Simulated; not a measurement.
**AsH₂Se (quartet): one geometry, many settings at distance As1–Se2 = 3.803 Å**

Aim: run AsH₂Se (quartet) at one geometry under a spread of methods and options, and see what each costs and gives.

Computed with an electronic-structure code, Gaussian basis. Level: the settings change from run to run.

30 further runs of the same task are left out: 27 that didn't finish, 3 set aside as unsound or not needed.

## 1. The geometry

The geometry derives from a PBE0/def2-TZVP stationary point (not a proven minimum). One bond is set to the value named and the two fragments are kept rigid. No spin-orbit coupling is included. 

4 atoms, charge 0, spin multiplicity 4.

Atoms are counted from 1 here; the program's logs count them from 0.

Bond lengths: As1–H3 1.517 Å, As1–H4 1.551 Å. Angles: H3–As1–H4 94.7°.

## 2. CASCI(7,5)/STO-3G

Input file in.yaml:

```yaml
crystal:
  periodic: [false, false, false]
  atoms:
    - {symbol: As, position_ang: [0.000121, -0.335140, 0.544343]}
    - {symbol: Se, position_ang: [0.000086, -0.290607, -3.258396]}
    - {symbol: H, position_ang: [0.000054, 1.178953, 0.634397]}
    - {symbol: H, position_ang: [-0.000260, -0.553205, 2.079657]}
basis:
  gaussian: {orbitals: STO-3G, fitting: {mean_field: def2-universal-jkfit}}
magnetization: {spin_polarized: false, initial_magnetization: 3}
correlation: {active_space: {window: {electrons: 7, orbitals: 5}, fixed_orbitals: true}}
scf: {lower_state_search: off}
output: {forces: true}
```

On the command line:

```bash
$ dft run in.yaml --threads 1 --pin off --events-out ev --progress --plain --max-ram 2393MiB
```

The program printed:

```text
Functional definition: HF
  name "HF"
  cite "Fock, Z. Phys. 61, 126 (1930) doi:10.1007/BF01340294"
  parent pbe
  exchange = exact_x
  correlation = 0
these checks for a lower state are left out or cut short: starts, cluster_reference, orbital_swaps, neighbouring_geometries, increment
568 factors; integrals over basis functions are off by at most 1.8e-2 eV
mean field evaluation 1: about -124734.0543 eV, gradient 6.5e0 eV
mean field evaluation 2: about -124735.1756 eV, gradient 1.5e0 eV
mean field evaluation 4: about -124735.1920 eV, gradient 2.8e-4 eV
mean field evaluation 8: about -124735.1920 eV, gradient 3.9e-4 eV
mean field evaluation 16: about -124735.1936 eV, gradient 9.1e-3 eV
mean field -124735.19365735 eV, -4583.9338183568 hartree, gradient 9.9e-11 eV, S^2 3.750000; 1 other end points of the search recorded, 0 dependent functions left out
reference -124735.19365735 eV, -4583.9338183568 hartree; 36, 33 occupied and 2, 5 virtual orbitals, 568 factors
state -124735.19366412 eV, -4583.9338186056 hartree
the calculation of the forces begins
Total energy: -124735.19366412 eV, -4583.9338186056 hartree
Atom 0 at     0.000121    -0.335140     0.544343 Å, force    -0.000511     0.879531     1.866465 eV/Å
Atom 1 at     0.000086    -0.290607    -3.258396 Å, force     0.000004    -0.004076    -0.018181 eV/Å
Atom 2 at     0.000054     1.178953     0.634397 Å, force     0.000005    -1.386490     0.157609 eV/Å
Atom 3 at    -0.000260    -0.553205     2.079657 Å, force     0.000501     0.511035    -2.005893 eV/Å
Dipole moment:    -0.000038     0.117697     0.158308 e Å
Checks for a lower state left out: starts, cluster_reference, orbital_swaps, neighbouring_geometries, increment
```

It took 2.4 s on 1 thread of Arm Neoverse V2, shared host.

From the report: 10 determinants; active occupations 2.00, 2.00, 1.00, 1.00, 1.00. With so small a space the active step adds no correlation: the energy is the mean field's.

## 3. NEVPT2(9,6)/cc-pVDZ

Input file in.yaml:

```yaml
crystal:
  periodic: [false, false, false]
  atoms:
    - {symbol: As, position_ang: [0.000121, -0.335140, 0.544343]}
    - {symbol: Se, position_ang: [0.000086, -0.290607, -3.258396]}
    - {symbol: H, position_ang: [0.000054, 1.178953, 0.634397]}
    - {symbol: H, position_ang: [-0.000260, -0.553205, 2.079657]}
basis:
  gaussian: {orbitals: cc-pVDZ}
magnetization: {spin_polarized: false, initial_magnetization: 3}
correlation: {method: sc_nevpt2, electrons: outside_noble_gas, active_space: {window: {electrons: 9, orbitals: 6}, states: [{multiplicity: 4, weights: [1, 1]}], root: 1}}
output: {forces: true}
```

The command is unchanged.

The program printed, shortened:

```text
Functional definition: HF
  name "HF"
  cite "Fock, Z. Phys. 61, 126 (1930) doi:10.1007/BF01340294"
  parent pbe
[...]
1239 factors; integrals over basis functions are off by at most 2.0e-7 eV
[...]
mean field -126127.47796710 eV, -4635.0993230157 hartree, gradient 7.5e-9 eV, S^2 3.750000; 9 other end points of the search recorded, 0 dependent functions left out
reference -126127.47796710 eV, -4635.0993230157 hartree; 36, 33 occupied and 28, 31 virtual orbitals, 1239 factors
state -126127.46957590 eV, -4635.0990146449 hartree
state -126127.46049137 eV, -4635.0986807947 hartree
state -126127.46957590 eV, -4635.0990146449 hartree; corrected -126132.13474426 eV, -4635.2704564199 hartree
state -126127.46049137 eV, -4635.0986807947 hartree; corrected -126132.12889423 eV, -4635.2702414353 hartree
WARN: 1 active orbitals are nearly empty or full. The corrections depend on them more than the energy does, and are more stable in an active space without them
[...]
Total energy: -126132.12889423 eV, -4635.2702414353 hartree
Atom 0 at     0.000121    -0.335140     0.544343 Å, force    -0.000176    -0.291072     0.351414 eV/Å
Atom 1 at     0.000086    -0.290607    -3.258396 Å, force     0.000025    -0.005016    -0.006441 eV/Å
Atom 2 at     0.000054     1.178953     0.634397 Å, force    -0.000031     0.084846     0.159395 eV/Å
Atom 3 at    -0.000260    -0.553205     2.079657 Å, force     0.000182     0.211241    -0.504368 eV/Å
Dipole moment:    -0.000037     0.056854     0.093747 e Å
```

Run time: 24 s. Hardware: 1 thread of Arm Neoverse V2, shared host.

From the report: 20 determinants; active occupations (of the averaged states) 2.00, 2.00, 1.50, 1.50, 1.00, 1.00. The report marks this result as in doubt.

## 4. HF/6-31G*

Input file in.yaml:

```yaml
crystal:
  periodic: [false, false, false]
  atoms:
    - {symbol: As, position_ang: [0.000121, -0.335140, 0.544343]}
    - {symbol: Se, position_ang: [0.000086, -0.290607, -3.258396]}
    - {symbol: H, position_ang: [0.000054, 1.178953, 0.634397]}
    - {symbol: H, position_ang: [-0.000260, -0.553205, 2.079657]}
basis:
  gaussian: {orbitals: "6-31G*"}
magnetization: {spin_polarized: false, initial_magnetization: 3}
hamiltonian: {xc: hf}
scf: {lower_state_search: full}
output: {orbitals: {seedname: orbitals}}
```

Same command.

The program printed, shortened:

```text
Functional definition: HF
  name "HF"
  cite "Fock, Z. Phys. 61, 126 (1930) doi:10.1007/BF01340294"
  parent pbe
[...]
726 factors; integrals over basis functions are off by at most 6.5e-4 eV
[...]
mean field -126112.83973754 eV, -4634.5613780018 hartree, gradient 3.0e-6 eV, S^2 3.750000; 9 other end points of the search recorded, 0 dependent functions left out
reference -126112.83973754 eV, -4634.5613780018 hartree; 36, 33 occupied and 38, 41 virtual orbitals, 726 factors
Total energy: -126112.83973754 eV, -4634.5613780018 hartree
```

It took 11 s on 1 thread of Arm Neoverse V2, shared host.

## 5. HF/cc-pVDZ

Edit in.yaml of step 4 so:

```diff
@@ -8,6 +8,5 @@
 basis:
-  gaussian: {orbitals: "6-31G*"}
+  gaussian: {orbitals: cc-pVDZ}
 magnetization: {spin_polarized: false, initial_magnetization: 3}
 hamiltonian: {xc: hf}
-scf: {lower_state_search: full}
 output: {orbitals: {seedname: orbitals}}
```

The command is unchanged.

The program printed:

```text
Functional definition: HF
  name "HF"
  cite "Fock, Z. Phys. 61, 126 (1930) doi:10.1007/BF01340294"
  parent pbe
  exchange = exact_x
  correlation = 0
746 factors; integrals over basis functions are off by at most 1.2e-3 eV
mean field evaluation 1: about -126126.5002 eV, gradient 8.6e0 eV
mean field evaluation 2: about -126126.5017 eV, gradient 8.6e0 eV
mean field evaluation 4: about -126127.4634 eV, gradient 9.2e-1 eV
mean field evaluation 8: about -126127.4683 eV, gradient 2.6e-4 eV
mean field evaluation 16: about -126127.4699 eV, gradient 6.3e-2 eV
mean field evaluation 32: about -126127.4779 eV, gradient 2.9e-6 eV
mean field evaluation 64: about -126127.4473 eV, gradient 8.7e-2 eV
mean field evaluation 96: about -126127.3959 eV, gradient 2.0e-2 eV
mean field evaluation 128: about -126127.4662 eV, gradient 1.8e-1 eV
mean field -126127.47790161 eV, -4635.0993206089 hartree, gradient 2.9e-6 eV, S^2 3.750000; 3 other end points of the search recorded, 0 dependent functions left out
reference -126127.47790161 eV, -4635.0993206089 hartree; 36, 33 occupied and 28, 31 virtual orbitals, 746 factors
Total energy: -126127.47790161 eV, -4635.0993206089 hartree
```

It took 5.5 s on 1 thread of Arm Neoverse V2, shared host.

## 6. NEVPT2(9,7)/STO-3G

Edit in.yaml of step 5 so:

```diff
@@ -8,5 +8,4 @@
 basis:
-  gaussian: {orbitals: cc-pVDZ}
+  gaussian: {orbitals: STO-3G}
 magnetization: {spin_polarized: false, initial_magnetization: 3}
-hamiltonian: {xc: hf}
-output: {orbitals: {seedname: orbitals}}
+correlation: {method: sc_nevpt2, electrons: valence, active_space: {window: {electrons: 9, orbitals: 7}}}
```

Launched as before.

The program printed:

```text
Functional definition: HF
  name "HF"
  cite "Fock, Z. Phys. 61, 126 (1930) doi:10.1007/BF01340294"
  parent pbe
  exchange = exact_x
  correlation = 0
373 factors; integrals over basis functions are off by at most 1.9e-5 eV
mean field evaluation 1: about -124734.0391 eV, gradient 6.5e0 eV
mean field evaluation 2: about -124734.0416 eV, gradient 6.5e0 eV
mean field evaluation 4: about -124735.1849 eV, gradient 2.1e-1 eV
mean field evaluation 8: about -124735.1853 eV, gradient 1.2e-2 eV
mean field evaluation 16: about -124735.1852 eV, gradient 7.1e-6 eV
mean field evaluation 32: about -124735.1868 eV, gradient 1.0e-4 eV
mean field evaluation 64: about -124735.1164 eV, gradient 2.1e-2 eV
mean field -124735.18683467 eV, -4583.9335676280 hartree, gradient 2.3e-6 eV, S^2 3.750000; 9 other end points of the search recorded, 0 dependent functions left out
reference -124735.18683467 eV, -4583.9335676280 hartree; 36, 33 occupied and 2, 5 virtual orbitals, 373 factors
state -124735.77738439 eV, -4583.9552699296 hartree
state -124735.77738439 eV, -4583.9552699296 hartree; corrected -124736.15770475 eV, -4583.9692464450 hartree
Total energy: -124736.15770475 eV, -4583.9692464450 hartree
```

Wall time 4.7 s (1 thread of Arm Neoverse V2, shared host).

From the report: 245 determinants; active occupations 2.00, 2.00, 1.96, 1.00, 1.00, 1.00, 0.04.

## 7. All runs side by side

Where basis and cores are those of an earlier UCCSDT(Q)/cc-pVDZ run (-126133.5484 eV), and the state is the same kind, the miss against it is given. † marks a result that the program doubts.

| level | correlated | functions | energy (eV) | from UCCSDT(Q) (meV) | time |
| --- | --- | --- | --- | --- | --- |
| CASCI(7,5)/STO-3G |  | 38 | -124735.1937 |  | 2.4 s |
| NEVPT2(9,6)/cc-pVDZ (excited root 1 of an average) † | outside noble gas | 64 | -126132.1289 |  | 24 s |
| HF/6-31G* |  | 74 | -126112.8397 |  | 11 s |
| HF/cc-pVDZ |  | 64 | -126127.4779 | 6070.5 | 5.5 s |
| NEVPT2(9,7)/STO-3G | valence | 38 | -124736.1577 |  | 4.7 s |

## 8. What came out

| quantity | value |
| --- | --- |
| runs | 5 |
| quickest | CASCI(7,5)/STO-3G, 2.4 s |
| slowest | NEVPT2(9,6)/cc-pVDZ (excited root 1 of an average) †, 24 s |

What this shows: Total energies in different bases, with other cores or another treatment of relativity can't be set against each other. NEVPT2(9,6)/cc-pVDZ (excited root 1 of an average) † took 10 times as long as CASCI(7,5)/STO-3G; the jobs differ in more than the method. Hartree-Fock, CASSCF and CASCI lack dynamic correlation by design.
